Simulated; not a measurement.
# Cr2O3: from a guess to a relaxed structure, part 3 of 3

The task: take a trial cell of Cr2O3 to zero force and stress, then test the end with a random kick.

DFT PBE, scalar-relativistic, plane waves, PAW. The steps go on from the part before.

**5. Reference for the kick test**

input.yaml reads:

```yaml
crystal:
  lattice:
    - [3.7278947832, 0.0, 0.0]
    - [0.0, 3.7278947832, 0.0]
    - [0.0, 0.0, 7.4557895664]
  atoms:
    - { symbol: Cr, position: [0.5, 0.5, 0.25], spin: 4.12 }
    - { symbol: Cr, position: [0.5, 0.5, 0.75], spin: 4.12 }
    - { symbol: Cr, position: [0.0, 0.0, 0.0], spin: 1.71 }
    - { symbol: Cr, position: [0.0, 1.0, 0.5], spin: 1.71 }
    - { symbol: O, position: [0.5, 0.0, 0.5] }
    - { symbol: O, position: [0.5, 0.0, 1.0] }
    - { symbol: O, position: [0.0, 0.5, 0.5] }
    - { symbol: O, position: [0.0, 0.5, 1.0] }
    - { symbol: O, position: [0.0, 0.0, 0.25] }
    - { symbol: O, position: [0.0, 0.0, 0.75] }
basis:
  ecutwfc: 420
kpoints:
  mp_grid: { grid: [6, 6, 4] }
hamiltonian:
  xc: pbe
scf:
  occupations: { method: gaussian, width: 0.2 }
  lower_state_search: "off"
output:
  forces: true
  stress: true
  eigenvalues: true
  populations: true
magnetization:
  spin_polarized: true
```

Started as:

```bash
$ dft run input.yaml --threads 1 --pin off --max-ram 2048MiB --backend cpu --events-out ev --progress --plain --runs-dir out
```

Standard output:

```text
Warning: RAYON_NUM_THREADS=1 ignored (pool sized by the plan → 1); use --threads N
Engine: dft, aarch64-unknown-linux-gnu
Pseudopotentials: kind: paw
Pseudopotential: Cr, paw, valence charge 14, recommended cutoff 420 eV (normal), Cr.paw
Pseudopotential: O, paw, valence charge 6, recommended cutoff 420 eV (normal), O.paw
Functional definition: PBE
  parameter kappa = 0.804
  parameter beta = 0.06672455060314922
  exchange = pbe_x(kappa = kappa, mu = beta*pi^2/3)
  correlation = pbe_c(beta = beta)
Crystal: 10 atoms, lattice volume = 103.615 Å³
Basis set: ecut = 420 eV, 2041 PW (Γ), exchange–correlation on 50×50×100 points (8 copies of the dense FFT grid, shifted against one another)
Bands: 63, of which v1, the nominal top of the filled ones, is band 46 counted from 1 (45 counted from 0)
Symmetry: 32 space group operations
Space group: Pm-3m (ITA 221), of the structure as read, at distance tolerance 4.7e-5 Å
Magnetic group: BNS 221.92 (UNI 1594), of the structure as read, at distance tolerance 4.7e-5 Å
k-points: 30 of 144
Non-local potential: Cr, projectors of the file, l = 0: 3, l = 1: 2, l = 2: 3, l = 3: 1
Non-local potential: O, projectors of the file, l = 0: 2, l = 1: 2, l = 2: 1
PAW form: soft (Blöchl's): semilocal exchange-correlation on the pseudo side does not see the compensation charge
PAW one-centre angular grid: Cr, 590 points (default); XC on 64 Gauss nodes
PAW one-centre angular grid: O, 110 points (default); XC on 64 Gauss nodes
Initial density: superposition of atomic densities (chi_scale 0.1, normalization cell, long waves kept (reshape's long-wave potential 0.01 eV rms))
Starting moments: Σ|m| = 11.66 μB on 4 of 10 sites
Initial wavefunctions: pseudopotential atomic-orbital guess
Functional: x = pbe(κ = 0.804, μ = 0.2195149727645171), c = pbe(β = 0.06672455060314922)
SCF iter   1: F=—  HF=-16916.100523 eV  |F-HF|=—  |Δ(HF+E_count)|=         —  Δρ=1.40e-1 (↑1.40e-1 ↓6.17e-2)  dr2=4.55e1  dr2_m=2.23e0  M=11.481 μB ∫|m|=11.557 μB  β_m=0.30  ethr=3.10e-3  ⟨swp⟩=4.7  Hψ=11095  notcnv=0
preconditioner: auto → Kerker (q_TF=auto, 2.675 Å⁻¹)  [metal: Δε(μ)=0.058 eV  Ē_g=9.969 eV  σ=0.200 eV  W_gap=0.16  n_scr=38 (ndim 8)  ℏωp=28.3 eV  f_vac=0.000  D(μ)=3.44/eV (n_scr^D=28)]
spin=Collinear: Kerker preconditioning applied to the charge; magnetization (m = ρ↑ − ρ↓) channel mixes plain (no charge-response kernel on spin).
SCF iter   2: F=—  HF=-16913.744393 eV  |F-HF|=—  |Δ(HF+E_count)|=    2.36e0  Δρ=1.76e-1 (↑1.76e-1 ↓6.88e-2)  dr2=5.65e1  dr2_m=7.06e0  M=8.978 μB ∫|m|=9.269 μB  β_m=0.30  ethr=3.10e-3  ⟨swp⟩=2.7  Hψ=8067  notcnv=0  defer=272
SCF iter   3: F=—  HF=-16912.976548 eV  |F-HF|=—  |Δ(HF+E_count)|=   7.68e-1  Δρ=8.67e-2 (↑8.67e-2 ↓2.72e-2)  dr2=1.43e1  dr2_m=1.31e0  M=11.610 μB ∫|m|=11.718 μB  β_m=0.30  ethr=3.10e-3  ⟨swp⟩=2.5  Hψ=8321  notcnv=0  defer=216
SCF iter   4: F=—  HF=-16912.598560 eV  |F-HF|=—  |Δ(HF+E_count)|=   3.78e-1  Δρ=4.59e-2 (↑4.59e-2 ↓1.67e-2)  dr2=3.07e0  dr2_m=5.44e-1  M=10.581 μB ∫|m|=10.840 μB  β_m=0.30  ethr=3.10e-3  ⟨swp⟩=2.2  Hψ=5493  notcnv=0  defer=277
SCF iter   5: F=—  HF=-16912.764891 eV  |F-HF|=—  |Δ(HF+E_count)|=   1.66e-1  Δρ=4.48e-2 (↑4.48e-2 ↓9.26e-3)  dr2=3.55e0  dr2_m=4.25e-1  M=10.719 μB ∫|m|=10.938 μB  β_m=0.30  ethr=3.10e-3  ⟨swp⟩=2.0  Hψ=4248  notcnv=0  defer=278
SCF iter   6: F=—  HF=-16912.766338 eV  |F-HF|=—  |Δ(HF+E_count)|=   1.45e-3  Δρ=2.83e-2 (↑2.83e-2 ↓8.22e-3)  dr2=1.60e0  dr2_m=1.51e-1  M=11.054 μB ∫|m|=11.261 μB  β_m=1.00  ethr=3.10e-3  ⟨swp⟩=1.6  Hψ=3861  notcnv=0  defer=279
SCF iter   7: F=—  HF=-16912.799802 eV  |F-HF|=—  |Δ(HF+E_count)|=   3.35e-2  Δρ=1.34e-2 (↑1.34e-2 ↓1.04e-2)  dr2=4.14e-2  dr2_m=1.27e-1  M=11.566 μB ∫|m|=11.803 μB  β_m=1.00  ethr=1.74e-3  ⟨swp⟩=2.2  Hψ=4443  notcnv=0  defer=280
SCF iter   8: F=—  HF=-16912.802584 eV  |F-HF|=—  |Δ(HF+E_count)|=   2.78e-3  Δρ=3.37e-3 (↑3.37e-3 ↓2.62e-3)  dr2=1.71e-3  dr2_m=8.00e-3  M=11.612 μB ∫|m|=11.878 μB  β_m=0.30  ethr=4.50e-5  ⟨swp⟩=2.2  Hψ=5677  notcnv=0  defer=263
SCF iter   9: F=—  HF=-16912.827823 eV  |F-HF|=—  |Δ(HF+E_count)|=   2.52e-2  Δρ=7.86e-3 (↑7.86e-3 ↓2.21e-3)  dr2=5.36e-2  dr2_m=2.26e-2  M=11.628 μB ∫|m|=11.894 μB  β_m=0.30  ethr=1.86e-6  ⟨swp⟩=2.0  Hψ=5686  notcnv=0  defer=263
SCF iter  10: F=—  HF=-16912.838399 eV  |F-HF|=—  |Δ(HF+E_count)|=   1.06e-2  Δρ=2.67e-3 (↑2.35e-3 ↓2.67e-3)  dr2=6.66e-4  dr2_m=5.87e-3  M=11.683 μB ∫|m|=11.969 μB  β_m=1.00  ethr=1.86e-6  ⟨swp⟩=2.0  Hψ=5888  notcnv=0  defer=263
SCF iter  11: F=—  HF=-16912.843160 eV  |F-HF|=—  |Δ(HF+E_count)|=   4.76e-3  Δρ=1.26e-3 (↑9.14e-4 ↓1.26e-3)  dr2=3.42e-4  dr2_m=1.09e-3  M=11.714 μB ∫|m|=12.022 μB  β_m=0.30  ethr=7.24e-7  ⟨swp⟩=2.3  Hψ=6075  notcnv=0  defer=263
SCF iter  12: F=—  HF=-16912.848384 eV  |F-HF|=—  |Δ(HF+E_count)|=   5.22e-3  Δρ=1.35e-3 (↑1.10e-3 ↓1.35e-3)  dr2=2.50e-4  dr2_m=1.39e-3  M=11.727 μB ∫|m|=12.043 μB  β_m=0.30  ethr=3.72e-7  ⟨swp⟩=2.0  Hψ=6237  notcnv=0  defer=263
SCF iter  13: F=—  HF=-16912.851362 eV  |F-HF|=—  |Δ(HF+E_count)|=   2.98e-3  Δρ=2.18e-3 (↑2.18e-3 ↓1.26e-3)  dr2=1.78e-3  dr2_m=2.71e-3  M=11.735 μB ∫|m|=12.054 μB  β_m=0.30  ethr=2.72e-7  ⟨swp⟩=2.5  Hψ=5825  notcnv=0  defer=263
SCF iter  14: F=—  HF=-16912.853083 eV  |F-HF|=—  |Δ(HF+E_count)|=   1.72e-3  Δρ=1.32e-3 (↑1.10e-3 ↓1.32e-3)  dr2=1.51e-4  dr2_m=1.37e-3  M=11.750 μB ∫|m|=12.077 μB  β_m=1.00  ethr=2.72e-7  ⟨swp⟩=2.0  Hψ=6299  notcnv=0  defer=263
SCF iter  15: F=—  HF=-16912.853728 eV  |F-HF|=—  |Δ(HF+E_count)|=   6.44e-4  Δρ=6.46e-4 (↑6.46e-4 ↓5.56e-4)  dr2=2.23e-5  dr2_m=3.39e-4  M=11.762 μB ∫|m|=12.101 μB  β_m=0.30  ethr=1.64e-7  ⟨swp⟩=2.0  Hψ=6101  notcnv=0  defer=263
Mixer restart at iter 15: flushing history
spin-set hold released at iteration 15 (site moments' squared step at or under half its running peak, from the soft ceiling on): the magnetisation degrees of freedom join the quasi-Newton model from the next iteration; the mixer history was flushed
SCF iter  16: F=—  HF=-16912.854607 eV  |F-HF|=—  |Δ(HF+E_count)|=   8.79e-4  Δρ=7.10e-4 (↑7.10e-4 ↓6.25e-4)  dr2=3.17e-5  dr2_m=4.19e-4  M=11.769 μB ∫|m|=12.111 μB  β_m=0.45  ethr=2.43e-8  ⟨swp⟩=2.0  Hψ=6504  notcnv=0  defer=264
SCF iter  17: F=—  HF=-16912.855904 eV  |F-HF|=—  |Δ(HF+E_count)|=   1.30e-3  Δρ=5.03e-4 (↑4.28e-4 ↓5.03e-4)  dr2=2.98e-4  dr2_m=1.53e-4  M=11.793 μB ∫|m|=12.151 μB  β_m=0.62  ethr=2.43e-8  ⟨swp⟩=2.7  Hψ=6658  notcnv=0  defer=264
SCF iter  18: F=—  HF=-16912.856244 eV  |F-HF|=—  |Δ(HF+E_count)|=   3.40e-4  Δρ=2.11e-3 (↑2.11e-3 ↓5.16e-5)  dr2=6.07e-3  dr2_m=1.06e-3  M=11.795 μB ∫|m|=12.157 μB  β_m=0.46  ethr=2.43e-8  ⟨swp⟩=2.0  Hψ=6471  notcnv=0  defer=264  recentre
SCF iter  19: F=—  HF=-16912.856029 eV  |F-HF|=—  |Δ(HF+E_count)|=   2.14e-4  Δρ=3.45e-4 (↑2.27e-4 ↓3.45e-4)  dr2=2.72e-4  dr2_m=3.00e-5  M=11.801 μB ∫|m|=12.165 μB  β_m=0.38  ethr=2.43e-8  ⟨swp⟩=2.4  Hψ=6539  notcnv=0  defer=264
SCF iter  20: F=—  HF=-16912.856046 eV  |F-HF|=—  |Δ(HF+E_count)|=   1.62e-5  Δρ=8.87e-5 (↑7.11e-5 ↓8.87e-5)  dr2=2.01e-5  dr2_m=2.72e-6  M=11.805 μB ∫|m|=12.174 μB  β_m=0.54  ethr=2.43e-8  ⟨swp⟩=2.2  Hψ=5527  notcnv=0  defer=264
SCF iter  21: F=—  HF=-16912.855909 eV  |F-HF|=—  |Δ(HF+E_count)|=   1.37e-4  Δρ=1.07e-4 (↑1.07e-4 ↓3.17e-5)  dr2=1.49e-5  dr2_m=2.48e-6  M=11.806 μB ∫|m|=12.176 μB  β_m=0.63  ethr=2.18e-8  ⟨swp⟩=2.4  Hψ=6334  notcnv=0  defer=264
SCF iter  22: F=—  HF=-16912.855909 eV  |F-HF|=—  |Δ(HF+E_count)|=   1.96e-8  Δρ=4.51e-5 (↑4.51e-5 ↓1.92e-5)  dr2=2.52e-6  dr2_m=4.07e-7  M=11.806 μB ∫|m|=12.176 μB  β_m=0.82  ethr=1.62e-8  ⟨swp⟩=1.0  Hψ=3510  notcnv=0  defer=264
SCF iter  23: F=—  HF=-16912.855909 eV  |F-HF|=—  |Δ(HF+E_count)|=   2.37e-7  Δρ=1.17e-5 (↑1.17e-5 ↓6.49e-6)  dr2=2.19e-7  dr2_m=1.94e-8  M=11.806 μB ∫|m|=12.176 μB  β_m=0.72  ethr=2.74e-9  ⟨swp⟩=1.1  Hψ=3540  notcnv=0  defer=264
SCF iter  24: F=-16912.855909 eV  HF=-16912.855909 eV  |F-HF|=9.39e-9  |Δ(HF+E_count)|=   3.43e-9  Δρ=2.73e-6 (↑2.73e-6 ↓1.75e-6)  dr2=1.51e-8  dr2_m=7.88e-10  M=11.806 μB ∫|m|=12.176 μB  ethr=1.09e-10  ⟨swp⟩=8.8  Hψ=12002  notcnv=0
SCF 1 converged in 24 iterations: F = -16912.855909 eV  dr2 = 1.51e-8
SCF converged after 24 iterations
Magnetization: 11.8058 μB (51.9029 up, 40.0971 down)
Absolute magnetization: 12.1768 μB (∫|ρ↑−ρ↓|, with the PAW one-centre terms)
Spin contamination: 0.1528 ħ² per cell (⟨S²⟩ above its minimum at these occupations)
Per-site moments (μB) at R_I (Å): [(3.7442906592635135, 1.0873581183096535), (3.7442906592635135, 1.0873581183096535), (1.5206303520023106, 0.768878299035), (1.5206303520023101, 0.768878299035), (-0.028608209568909887, 0.768878299035), (-0.028608209568909873, 0.768878299035), (-0.028608209568910057, 0.768878299035), (-0.02860820956891011, 0.768878299035), (-0.02942511051072998, 0.768878299035), (-0.029425110510729765, 0.768878299035)]
Free energy (F): -16912.855909 eV
Harris-Foulkes:  -16912.855909 eV  (|F-HF|=9.39e-9)
Internal energy: -16912.701200 eV  (E = F + TS)
E sigma→0 (E₀):  -16912.778554 eV
Entropy (-TS):   -0.154709 eV (-15.471 meV/atom)
Fermi energy:    11.743070 eV
--- Per-component energies (eV) ---
  E_band       = -930.769510
  E_kinetic    = 2409.006163
  E_local      = -7906.508991  (includes V_loc(G=0)·N_el)
  E_nonlocal   = 615.990493
  E_hartree    = 3196.300990
  E_xc         = -992.565802
  E_vxc        = -1265.634692  (∫ρ·V_xc dr)
  E_paw        = -5734.069147  (= ΣΔE_a)
  E_vpaw       = -1176.242552  (= ΣTr[D̂ρ^β])
  E_aug_tail   = 0.015739  (compensation charges beyond the density's cutoff)
  E_ewald      = -8500.870645
  E_smearing   = -0.154709  (= −TS)
  E_closure    = -0.000000  (closes the sum)
  Σ components = -16912.855909   (vs F -16912.855909, Δ=0.00e0)
--- Forces (eV/Å), atoms counted from 1 ---
  atom   1  Cr     0.00000000     0.00000000     0.00000000
  atom   2  Cr     0.00000000     0.00000000     0.00000000
  atom   3  Cr    -0.00000000     0.00000000     0.00000000
  atom   4  Cr    -0.00000000    -0.00000000    -0.00000000
  atom   5  O      0.00000000     0.00000000     0.00000000
  atom   6  O     -0.00000000     0.00000000     0.00000000
  atom   7  O      0.00000000    -0.00000000     0.00000000
  atom   8  O      0.00000000    -0.00000000    -0.00000000
  atom   9  O      0.00000000     0.00000000     0.00000000
  atom  10  O      0.00000000     0.00000000     0.00000000
  max |Σ_I F_I| component: 9.07e-30 eV/Å
--- Stress (GPa, compression-positive) ---
       -0.121162      -0.000000       0.000000
        0.000000      -0.121162       0.000000
        0.000000       0.000000      -0.167527
  P = ⅓ Tr σ = -0.1366 GPa (-1.366 kbar)
--- Band table (eV; the first three rows and the last of 60) ---
  k-point 0 ↑: bands = ["-62.1382", "-62.1380", "-60.9395", "-60.9392", "-33.4926", "-33.4751", "-33.4707", "-33.4707", "-33.4691", "-33.4691", "-32.3263", "-32.3188", "-32.3181", "-32.3181", "-32.3179", "-32.3179", "-8.2676", "-7.6690", "-6.6364", "-6.6181", "-6.6170", "-6.5646", "4.7131", "6.0973", "6.0983", "6.0983", "6.4770", "6.4770", "6.6389", "6.7115", "6.7115", "7.6502", "8.9656", "8.9656", "8.9658", "9.0817", "9.0817", "9.4030", "9.4030", "9.4079", "9.5188", "9.5199", "9.5199", "9.6226", "10.3901", "10.3908", "10.8313", "10.9198", "11.0519", "11.0519", "11.0529", "11.6643", "11.8070", "11.8070", "11.8439", "11.8439", "12.2194", "12.2419", "12.2430", "13.0210", "14.8226", "16.8114", "17.5754"]
  k-point 1 ↑: bands = ["-62.1382", "-62.1380", "-60.9394", "-60.9392", "-33.4900", "-33.4777", "-33.4705", "-33.4705", "-33.4694", "-33.4694", "-32.3252", "-32.3199", "-32.3180", "-32.3180", "-32.3179", "-32.3179", "-8.1903", "-7.7705", "-6.6237", "-6.6140", "-6.6094", "-6.5723", "4.9021", "5.8729", "6.1139", "6.1139", "6.3082", "6.3082", "6.9184", "7.0345", "7.0345", "7.7845", "8.3367", "8.3367", "8.6612", "8.8149", "9.1174", "9.1174", "9.3425", "9.3425", "9.4355", "9.5864", "10.1795", "10.1795", "10.4672", "10.6892", "10.8383", "10.8686", "11.0243", "11.1891", "11.1891", "11.5334", "11.5632", "11.5632", "11.7626", "11.7626", "12.2269", "12.2418", "12.8383", "13.4835", "14.5365", "15.7736", "18.7651"]
  k-point 2 ↑: bands = ["-62.1381", "-62.1381", "-60.9393", "-60.9393", "-33.4839", "-33.4839", "-33.4699", "-33.4699", "-33.4699", "-33.4699", "-32.3226", "-32.3226", "-32.3180", "-32.3180", "-32.3180", "-32.3180", "-7.9918", "-7.9918", "-6.6112", "-6.6112", "-6.5909", "-6.5909", "5.3707", "5.3707", "6.1737", "6.1737", "6.1737", "6.1737", "7.6108", "7.6108", "7.6108", "7.6108", "7.7102", "7.7102", "8.1584", "8.1584", "9.2157", "9.2157", "9.2157", "9.2157", "9.5068", "9.5068", "10.6491", "10.6491", "10.9506", "10.9506", "10.9760", "10.9760", "10.9760", "10.9760", "11.1751", "11.1751", "11.4911", "11.4911", "11.4911", "11.4911", "12.2371", "12.2371", "13.7687", "13.7687", "14.5644", "14.5644", "20.3805"]
  k-point 29 ↓: bands = ["-60.1359", "-60.1359", "-56.9257", "-56.9257", "-31.5484", "-31.5484", "-31.5484", "-31.5484", "-31.5340", "-31.5340", "-28.3644", "-28.3644", "-28.3644", "-28.3644", "-28.3611", "-28.3611", "-6.8314", "-6.8314", "-6.5110", "-6.5110", "-6.5110", "-6.5110", "4.6920", "4.6920", "4.8962", "4.8962", "5.2473", "5.2473", "5.7328", "5.7328", "5.7328", "5.7328", "6.2076", "6.2076", "9.3911", "9.3911", "9.3911", "9.3911", "10.1496", "10.1496", "13.6923", "13.6923", "13.6923", "13.6923", "13.7923", "13.7923", "14.3937", "14.3937", "14.7081", "14.7081", "14.7081", "14.7081", "14.9045", "14.9045", "14.9350", "14.9350", "16.1555", "16.1555", "17.5766", "17.5766", "17.6093", "17.6093", "21.5521"]
--- Löwdin populations: 10 sites ---
  site symbol       q [e]    m [muB]
     0     Cr     12.9086     4.1092
     1     Cr     12.9086     4.1092
     2     Cr     12.8178     1.8009
     3     Cr     12.8178     1.8009
     4      O      6.6908    -0.0233
     5      O      6.6908    -0.0233
     6      O      6.6908    -0.0233
     7      O      6.6908    -0.0233
     8      O      6.6907    -0.0243
     9      O      6.6907    -0.0243
  spilling = 0.004374 (of n_electrons = 92.000000)
```

Run time: 68 s. Hardware: 1 thread of Arm Neoverse V1, shared host; peak memory 0.55 GiB.

Site by site:

```csv
atom,moment in the atom's sphere (μB),Löwdin electrons
Cr1,3.74,12.91
Cr2,3.74,12.91
Cr3,1.52,12.82
Cr4,1.52,12.82
O5,-0.03,6.69
O6,-0.03,6.69
O7,-0.03,6.69
O8,-0.03,6.69
O9,-0.03,6.69
O10,-0.03,6.69
```

The Löwdin counts miss 0.40 of the 92 electrons, which the atomic orbitals do not span, so they are no charges.

The cell holds 10 atoms, 2 times the relaxed one.

**6. Outcome**

The summary covers parts 1 to 3. Changes of volume or cell count from the first structure of part 1.

| quantity | value |
| --- | --- |
| symmetry at the end (tolerance 0.05 Å) | space group Pm-3m (No. 221) |
| conventional cell | a = 3.728 Å, b = 3.728 Å, c = 3.728 Å, α = 90.00°, β = 90.00°, γ = 90.00° |
| volume | 10.36 Å³/atom |
| energy over the elements (uncorrected; H, N, O, F and Cl as molecules) | -1.20 eV/atom |
| gap on the mesh | none (metal) |
| total moment | 5.95 μB/cell |

What this shows: The space group Pm-3m (No. 221) is kept, and the volume per atom grows by 2.2 % from the first guess. A negative formation energy is needed for stability but isn't enough; other structures and compounds were not set against it here. No finished test with a distortion of lower symmetry is shown, so the end may be a saddle point. Other magnetic orders were not searched.
